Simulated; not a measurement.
# GeH2 (triplet): correlated methods under varied settings at angle H2–Ge1–H3 = 89.9°

What do other methods and options give for GeH2 (triplet) at this geometry, and how long do they take?

Computed with an electronic-structure code, Gaussian basis. Level: the settings change from run to run.

15 further runs of the same task are left out: 2 for a mislabelled method, 9 that didn't finish, 4 set aside as unsound or not needed.

### 1 What is computed

The geometry derives from a PBE0/def2-TZVP stationary point (not a proven minimum). One angle is set to the value named; bond lengths are kept. No spin-orbit coupling is included. The filled d shell of Ge may be among the frozen orbitals whatever the setting's name suggests; the logs give the count.

3 atoms, charge 0, spin multiplicity 3.

Atoms are counted from 1 here; the program's logs count them from 0.

Bond lengths: Ge1–H2 1.541 Å, Ge1–H3 1.541 Å. Angles: H2–Ge1–H3 89.9°.

### 2 HF/STO-3G

The input, in.yaml:

```yaml
crystal:
  periodic: [false, false, false]
  atoms:
    - {symbol: Ge, position_ang: [0.000000, -0.029440, 0.000000]}
    - {symbol: H, position_ang: [0.000000, 1.060833, -1.088372]}
    - {symbol: H, position_ang: [0.000000, 1.060833, 1.088372]}
basis:
  gaussian: {orbitals: STO-3G, fitting: {mean_field: def2-universal-jkfit}, point_charges: [{charge: -0.50, position_ang: [3.152, -0.747, -0.913]}]}
magnetization: {spin_polarized: false, initial_magnetization: 2}
hamiltonian: {xc: hf}
accuracy: high
output: {forces: true, orbitals: {seedname: orbitals}}
```

On the command line:

```
$ dft run in.yaml --threads 1 --pin off --events-out ev --progress --plain --max-ram 2393MiB
```

The log of the run:

```text
Functional definition: HF
  name "HF"
  cite "Fock, Z. Phys. 61, 126 (1930) doi:10.1007/BF01340294"
  parent pbe
  exchange = exact_x
  correlation = 0
302 factors; integrals over basis functions are off by at most 1.6e-2 eV
mean field evaluation 1: about -55859.0757 eV, gradient 5.1e0 eV
mean field evaluation 2: about -55859.4184 eV, gradient 1.8e0 eV
mean field evaluation 4: about -55859.4630 eV, gradient 6.2e-2 eV
mean field -55859.46303284 eV, -2052.7974035529 hartree, gradient 1.1e-8 eV, S^2 2.000000; 0 other end points of the search recorded, 0 dependent functions left out
the calculation of the forces begins
reference -55859.46303284 eV, -2052.7974035529 hartree; 18, 16 occupied and 2, 4 virtual orbitals, 302 factors
Total energy: -55859.46303284 eV, -2052.7974035529 hartree
Atom 0 at     0.000000    -0.029440     0.000000 Å, force     0.195369     5.012843    -0.062435 eV/Å
Atom 1 at     0.000000     1.060833    -1.088372 Å, force    -0.074330    -2.488955     0.493651 eV/Å
Atom 2 at     0.000000     1.060833     1.088372 Å, force    -0.070104    -2.485524    -0.447429 eV/Å
Dipole moment:     0.025758    -0.326545    -0.012269 e Å
```

Wall time 0.12 s (1 thread of Intel Xeon Platinum 8488C, shared host).

### 3 CASSCF(2,3)/cc-pVDZ

The input, in.yaml:

```yaml
crystal:
  periodic: [false, false, false]
  atoms:
    - {symbol: Ge, position_ang: [0.000000, -0.029440, 0.000000]}
    - {symbol: H, position_ang: [0.000000, 1.060833, -1.088372]}
    - {symbol: H, position_ang: [0.000000, 1.060833, 1.088372]}
basis:
  gaussian: {orbitals: cc-pVDZ}
magnetization: {spin_polarized: false, initial_magnetization: 2}
correlation: {active_space: {window: {electrons: 2, orbitals: 3}}}
output: {forces: true}
```

Launched as before.

The log of the run (excerpt; [...] marks lines left out):

```text
Functional definition: HF
  name "HF"
  cite "Fock, Z. Phys. 61, 126 (1930) doi:10.1007/BF01340294"
  parent pbe
[...]
413 factors; integrals over basis functions are off by at most 1.2e-3 eV
[...]
mean field -56501.97859311 eV, -2076.4094148801 hartree, gradient 1.9e-6 eV, S^2 2.000000; 0 other end points of the search recorded, 0 dependent functions left out
reference -56501.97859311 eV, -2076.4094148801 hartree; 18, 16 occupied and 19, 21 virtual orbitals, 413 factors
state -56501.97859311 eV, -2076.4094148801 hartree
[...]
Total energy: -56501.97859311 eV, -2076.4094148801 hartree
Atom 0 at     0.000000    -0.029440     0.000000 Å, force     0.000000     1.695308    -0.000000 eV/Å
Atom 1 at     0.000000     1.060833    -1.088372 Å, force    -0.000000    -0.847654    -0.995693 eV/Å
Atom 2 at     0.000000     1.060833     1.088372 Å, force    -0.000000    -0.847654     0.995693 eV/Å
Dipole moment:    -0.000000    -0.184103     0.000000 e Å
```

Run time: 0.57 s. Hardware: 1 thread of Intel Xeon Platinum 8488C, shared host.

From the report: 9 determinants; active occupations 1.00, 1.00, 0.00. With so small a space the active step adds no correlation: the energy is the mean field's.

### 4 HF/def2-TZVP

in.yaml: that of step 3 with these lines changed.

```diff
@@ -7,5 +7,5 @@
 basis:
-  gaussian: {orbitals: cc-pVDZ}
+  gaussian: {orbitals: def2-TZVP}
 magnetization: {spin_polarized: false, initial_magnetization: 2}
-correlation: {active_space: {window: {electrons: 2, orbitals: 3}}}
-output: {forces: true}
+hamiltonian: {xc: hf}
+output: {orbitals: {seedname: orbitals}}
```

Launched as before.

The log of the run:

```text
Functional definition: HF
  name "HF"
  cite "Fock, Z. Phys. 61, 126 (1930) doi:10.1007/BF01340294"
  parent pbe
  exchange = exact_x
  correlation = 0
423 factors; integrals over basis functions are off by at most 7.1e-4 eV
mean field evaluation 1: about -56502.1711 eV, gradient 8.5e0 eV
mean field evaluation 2: about -56502.1722 eV, gradient 8.5e0 eV
mean field evaluation 4: about -56502.8375 eV, gradient 2.0e0 eV
mean field evaluation 8: about -56502.8615 eV, gradient 1.2e-1 eV
mean field -56502.86168043 eV, -2076.4418677405 hartree, gradient 5.1e-6 eV, S^2 2.000000; 0 other end points of the search recorded, 0 dependent functions left out
reference -56502.86168043 eV, -2076.4418677405 hartree; 18, 16 occupied and 42, 44 virtual orbitals, 423 factors
Total energy: -56502.86168043 eV, -2076.4418677405 hartree
```

Wall time 0.33 s (1 thread of Intel Xeon Platinum 8488C, shared host).

### 5 CCSD/def2-TZVP

in.yaml: that of step 4 with these lines changed.

```diff
@@ -8,4 +8,5 @@
   gaussian: {orbitals: def2-TZVP}
-magnetization: {spin_polarized: false, initial_magnetization: 2}
-hamiltonian: {xc: hf}
-output: {orbitals: {seedname: orbitals}}
+magnetization: {spin_polarized: true, initial_magnetization: 2}
+hamiltonian: {xc: {name: B3LYP}}
+correlation: {method: ccsd, electrons: outside_noble_gas, diis_vectors: 4}
+scf: {lower_state_search: light}
```

Same command.

The log of the run (excerpt; [...] marks lines left out):

```text
Functional definition: B3LYP
  name "B3LYP"
  cite "Stephens, Devlin, Chabalowski & Frisch, J. Phys. Chem. 98, 11623 (1994) doi:10.1021/j100096a001"
  cite "Becke, Phys. Rev. A 38, 3098 (1988) doi:10.1103/PhysRevA.38.3098"
  cite "Lee, Yang & Parr, Phys. Rev. B 37, 785 (1988) doi:10.1103/PhysRevB.37.785"
  cite "Vosko, Wilk & Nusair, Can. J. Phys. 58, 1200 (1980) doi:10.1139/p80-159"
[...]
423 factors; integrals over basis functions are off by at most 7.1e-4 eV
[...]
mean field -56549.01302018 eV, -2078.1378981939 hartree, gradient 2.0e-6 eV, S^2 2.001819; 0 other end points of the search recorded, 0 dependent functions left out
14 core orbitals not correlated: weight in the atoms' cores, before any rotation towards them, 0.999 or more for the frozen orbitals, at most 0.000 for the correlated occupied ones
reference -56502.37233718 eV, -2076.4238847078 hartree; 4, 2 occupied and 42, 44 virtual orbitals, 423 factors
second order -2.41216666 eV of doubles, -0.19590263 eV of singles
cycle   1  -2.96735115 eV  change   -3.6e-1 eV  update   4.7e-2
[...]
cycle  10  -3.10920165 eV  change    3.6e-6 eV  update   3.8e-6
Total energy: -56505.48153883 eV, -2076.5381457609 hartree
```

It took 1.4 s on 1 thread of Intel Xeon Platinum 8488C, shared host.

From the report: ⟨S²⟩ of the determinant 2.002 (pure triplet: 2.00); correlation -3.1092 eV; T1 0.026; largest double amplitude 0.04. The orbitals are Kohn-Sham ones, so correlation energy and T1 don't compare with those on Hartree-Fock orbitals.

### 6 MRCISD+Q(relaxed)(2,3)/cc-pVDZ

The input, in.yaml:

```yaml
crystal:
  periodic: [false, false, false]
  atoms:
    - {symbol: Ge, position_ang: [0.000000, -0.029440, 0.000000]}
    - {symbol: H, position_ang: [0.000000, 1.060833, -1.088372]}
    - {symbol: H, position_ang: [0.000000, 1.060833, 1.088372]}
basis:
  gaussian: {orbitals: cc-pVDZ}
magnetization: {spin_polarized: false, initial_magnetization: 2}
correlation: {method: fic_mrcisd_q_relaxed, electrons: valence, active_space: {window: {electrons: 2, orbitals: 3}, states: [{multiplicity: 3, weights: [0.5, 1]}]}}
accuracy: high
```

Launched as before.

The log of the run (excerpt; [...] marks lines left out):

```text
Functional definition: HF
  name "HF"
  cite "Fock, Z. Phys. 61, 126 (1930) doi:10.1007/BF01340294"
  parent pbe
[...]
730 factors; integrals over basis functions are off by at most 4.4e-9 eV
[...]
mean field -56501.97865821 eV, -2076.4094172725 hartree, gradient 1.9e-8 eV, S^2 2.000000; 0 other end points of the search recorded, 0 dependent functions left out
reference -56501.97865821 eV, -2076.4094172725 hartree; 18, 16 occupied and 19, 21 virtual orbitals, 730 factors
state -56501.92215444 eV, -2076.4073407973 hartree
state -56497.52400035 eV, -2076.2457116157 hartree
contracted CI cycle   1: correlation 0.00000000 eV, 0.0000000000 hartree, residual 1.33e1 eV
contracted CI cycle   2: correlation -2.85585944 eV, -0.1049508988 hartree, residual 2.38e0 eV
contracted CI cycle   3: correlation -2.95803573 eV, -0.1087058082 hartree, residual 7.20e-1 eV
[...]
contracted CI cycle   7: correlation -2.90657767 eV, -0.1068147593 hartree, residual 2.95e-2 eV
contracted CI cycle   8: correlation -2.90659952 eV, -0.1068155621 hartree, residual 1.18e-2 eV
contracted CI cycle   9: correlation -2.90660219 eV, -0.1068156602 hartree, residual 3.72e-3 eV
contracted CI cycle  10: correlation -2.90660247 eV, -0.1068156707 hartree, residual 1.07e-3 eV
contracted CI cycle  11: correlation -2.90660250 eV, -0.1068156716 hartree, residual 3.62e-4 eV
contracted CI cycle  12: correlation -2.90660250 eV, -0.1068156717 hartree, residual 1.10e-4 eV
contracted CI cycle  13: correlation -2.90660250 eV, -0.1068156717 hartree, residual 2.92e-5 eV
contracted CI cycle  14: correlation -2.90660250 eV, -0.1068156717 hartree, residual 8.24e-6 eV
contracted CI cycle  15: correlation -2.90660250 eV, -0.1068156717 hartree, residual 2.43e-6 eV
state -56497.52400035 eV, -2076.2457116157 hartree; corrected -56500.66339169 eV, -2076.3610821194 hartree
Total energy: -56502.13794215 eV, -2076.4152708493 hartree
```

Run time: 1.6 s. Hardware: 1 thread of Intel Xeon Platinum 8488C, shared host.

From the report: 2 determinants; active occupations (of the averaged states) 1.00, 0.67, 0.33.

### 7 BCCD on UHF/cc-pVDZ

The input, in.yaml:

```yaml
crystal:
  periodic: [false, false, false]
  atoms:
    - {symbol: Ge, position_ang: [0.000000, -0.029440, 0.000000]}
    - {symbol: H, position_ang: [0.000000, 1.060833, -1.088372]}
    - {symbol: H, position_ang: [0.000000, 1.060833, 1.088372]}
basis:
  gaussian: {orbitals: cc-pVDZ, point_charges: [{charge: 0.50, position_ang: [3.613, -0.783, 0.575]}]}
magnetization: {spin_polarized: true, initial_magnetization: 2}
correlation: {method: bccd, electrons: all}
scf: {lower_state_search: off}
```

Same command.

The log of the run (excerpt; [...] marks lines left out):

```text
Functional definition: HF
  name "HF"
  cite "Fock, Z. Phys. 61, 126 (1930) doi:10.1007/BF01340294"
  parent pbe
[...]
413 factors; integrals over basis functions are off by at most 1.2e-3 eV
[...]
mean field -56502.08593950 eV, -2076.4133597872 hartree, gradient 5.5e-6 eV, S^2 2.004372; 0 other end points of the search recorded, 0 dependent functions left out
reference -56502.08593950 eV, -2076.4133597872 hartree; 18, 16 occupied and 19, 21 virtual orbitals, 413 factors
second order -2.64895911 eV of doubles, -0.00000000 eV of singles
cycle   1  -3.00766062 eV  change   -3.6e-1 eV  update   5.5e-2
[...]
cycle   9  -3.19511911 eV  change    2.0e-5 eV  update   1.9e-5
Total energy: -56505.28105861 eV, -2076.5307782489 hartree
Checks for a lower state left out: stability, starts, cluster_reference, orbital_swaps, neighbouring_geometries, increment
```

Wall time 1.6 s (1 thread of Intel Xeon Platinum 8488C, shared host).

From the report: ⟨S²⟩ of the determinant 2.004 (pure triplet: 2.00); correlation -3.1951 eV; largest double amplitude 0.05.

### 8 MP2 on ROHF/def2-SVPD

The input, in.yaml:

```yaml
crystal:
  periodic: [false, false, false]
  atoms:
    - {symbol: Ge, position_ang: [0.000000, -0.029440, 0.000000]}
    - {symbol: H, position_ang: [0.000000, 1.060833, -1.088372]}
    - {symbol: H, position_ang: [0.000000, 1.060833, 1.088372]}
basis:
  gaussian: {orbitals: def2-SVPD}
magnetization: {spin_polarized: false, initial_magnetization: 2}
hamiltonian: {pseudopotentials: {relativity: none}}
correlation: {method: mp2, electrons: valence}
```

Same command.

The log of the run:

```text
Functional definition: HF
  name "HF"
  cite "Fock, Z. Phys. 61, 126 (1930) doi:10.1007/BF01340294"
  parent pbe
  exchange = exact_x
  correlation = 0
527 factors; integrals over basis functions are off by at most 1.4e-3 eV
mean field evaluation 1: about -56495.0542 eV, gradient 7.8e0 eV
mean field evaluation 2: about -56495.0556 eV, gradient 7.8e0 eV
mean field evaluation 4: about -56495.6901 eV, gradient 1.7e0 eV
mean field evaluation 8: about -56495.7121 eV, gradient 8.8e-2 eV
mean field -56495.71219842 eV, -2076.1791291230 hartree, gradient 1.1e-6 eV, S^2 2.000000; 0 other end points of the search recorded, 0 dependent functions left out
mean field evaluation 16: about -56495.6412 eV, gradient 2.6e0 eV
9 core orbitals not correlated: weight in the atoms' cores, before any rotation towards them, 1.000 or more for the frozen orbitals, at most 0.000 for the correlated occupied ones
reference -56495.71219842 eV, -2076.1791291230 hartree; 9, 7 occupied and 36, 38 virtual orbitals, 527 factors
second order -5.67707736 eV of doubles, -0.04057174 eV of singles
Total energy: -56501.42984753 eV, -2076.3892488520 hartree
```

Wall time 0.54 s (1 thread of Intel Xeon Platinum 8488C, shared host).

### 9 BCCD(T) on ROHF/def2-SVPD

in.yaml: that of step 8 with these lines changed.

```diff
@@ -9,3 +9,2 @@
 magnetization: {spin_polarized: false, initial_magnetization: 2}
-hamiltonian: {pseudopotentials: {relativity: none}}
-correlation: {method: mp2, electrons: valence}
+correlation: {method: bccd_t, electrons: outside_noble_gas}
```

The command is unchanged.

The log of the run (excerpt; [...] marks lines left out):

```text
Functional definition: HF
  name "HF"
  cite "Fock, Z. Phys. 61, 126 (1930) doi:10.1007/BF01340294"
  parent pbe
[...]
527 factors; integrals over basis functions are off by at most 1.4e-3 eV
[...]
mean field -56495.71219842 eV, -2076.1791291230 hartree, gradient 1.1e-6 eV, S^2 2.000000; 1 other end points of the search recorded, 0 dependent functions left out
determinant -56495.71219842 eV, -2076.1791291230 hartree, with singles and doubles -56498.35953577 eV, -2076.2764169760 hartree
determinant -56492.48296980 eV, -2076.0604571599 hartree, with singles and doubles -56495.67222274 eV, -2076.1776600437 hartree
14 core orbitals not correlated: weight in the atoms' cores, before any rotation towards them, 0.999 or more for the frozen orbitals, at most 0.000 for the correlated occupied ones
reference -56495.71219842 eV, -2076.1791291230 hartree; 4, 2 occupied and 36, 38 virtual orbitals, 527 factors
second order -2.02284197 eV of doubles, -0.02978291 eV of singles
cycle   1  -2.63593323 eV  change   -9.0e-2 eV  update   1.7e-2
[...]
cycle   9  -2.64172749 eV  change    2.4e-6 eV  update   3.0e-6
perturbative correction -0.06520004 eV, -0.0023960574 hartree
Total energy: -56498.41912595 eV, -2076.2786068749 hartree
```

Run time: 1.6 s. Hardware: 1 thread of Intel Xeon Platinum 8488C, shared host.

From the report: correlation -2.7069 eV; largest double amplitude 0.04.

### 10 BCCD on UHF/cc-pVDZ

The input, in.yaml:

```yaml
crystal:
  periodic: [false, false, false]
  atoms:
    - {symbol: Ge, position_ang: [0.000000, -0.029440, 0.000000]}
    - {symbol: H, position_ang: [0.000000, 1.060833, -1.088372]}
    - {symbol: H, position_ang: [0.000000, 1.060833, 1.088372]}
basis:
  gaussian: {orbitals: cc-pVDZ}
magnetization: {spin_polarized: true, initial_magnetization: 2}
correlation: {method: bccd, electrons: outside_noble_gas, diis_vectors: 12}
accuracy: high
scf: {lower_state_search: off}
```

Launched as before.

The log of the run (excerpt; [...] marks lines left out):

```text
Functional definition: HF
  name "HF"
  cite "Fock, Z. Phys. 61, 126 (1930) doi:10.1007/BF01340294"
  parent pbe
[...]
730 factors; integrals over basis functions are off by at most 4.4e-9 eV
[...]
mean field -56502.03478894 eV, -2076.4114800387 hartree, gradient 5.0e-8 eV, S^2 2.004440; 0 other end points of the search recorded, 0 dependent functions left out
14 core orbitals not correlated: weight in the atoms' cores, before any rotation towards them, 0.999 or more for the frozen orbitals, at most 0.000 for the correlated occupied ones
reference -56502.03478894 eV, -2076.4114800387 hartree; 4, 2 occupied and 19, 21 virtual orbitals, 730 factors
second order -1.91560677 eV of doubles, -0.00000000 eV of singles
cycle   1  -2.32644517 eV  change   -4.1e-1 eV  update   5.1e-2
[...]
cycle  20  -2.49096299 eV  change  -1.4e-10 eV  update  3.3e-10
Total energy: -56504.52575193 eV, -2076.5030212402 hartree
Checks for a lower state left out: stability, starts, cluster_reference, orbital_swaps, neighbouring_geometries, increment
```

It took 1.1 s on 1 thread of Intel Xeon Platinum 8488C, shared host.

From the report: ⟨S²⟩ of the determinant 2.004 (pure triplet: 2.00); correlation -2.4910 eV; largest double amplitude 0.05.

### 11 All runs side by side

Where basis and cores are those of an earlier FCI/cc-pVDZ run (-56504.5829 eV), and the state is the same kind, the miss against it is given.

| level | correlated | functions | energy (eV) | from FCI (meV) | time |
| --- | --- | --- | --- | --- | --- |
| HF/STO-3G (beside a point charge) |  | 20 | -55859.4630 |  | 0.12 s |
| CASSCF(2,3)/cc-pVDZ |  | 37 | -56501.9786 | 2604.3 | 0.57 s |
| HF/def2-TZVP |  | 60 | -56502.8617 |  | 0.33 s |
| CCSD/def2-TZVP (on B3LYP orbitals) | outside noble gas | 60 | -56505.4815 |  | 1.4 s |
| MRCISD+Q(relaxed)(2,3)/cc-pVDZ (mean of several states) | valence | 37 | -56502.1379 |  | 1.6 s |
| BCCD on UHF/cc-pVDZ (beside a point charge) | all | 37 | -56505.2811 |  | 1.6 s |
| MP2 on ROHF/def2-SVPD | valence | 54 | -56501.4298 |  | 0.54 s |
| BCCD(T) on ROHF/def2-SVPD | outside noble gas | 54 | -56498.4191 |  | 1.6 s |
| BCCD on UHF/cc-pVDZ | outside noble gas | 37 | -56504.5258 | 57.1 | 1.1 s |

### 12 Summary of results

| quantity | value |
| --- | --- |
| runs | 9 |
| quickest | HF/STO-3G (beside a point charge), 0.12 s |
| slowest | BCCD on UHF/cc-pVDZ (beside a point charge), 1.6 s |

What this shows: Total energies in different bases, with other cores or another treatment of relativity can't be set against each other. BCCD on UHF/cc-pVDZ (beside a point charge) took 13 times as long as HF/STO-3G (beside a point charge); the jobs differ in more than the method. Hartree-Fock, CASSCF and CASCI lack dynamic correlation by design.
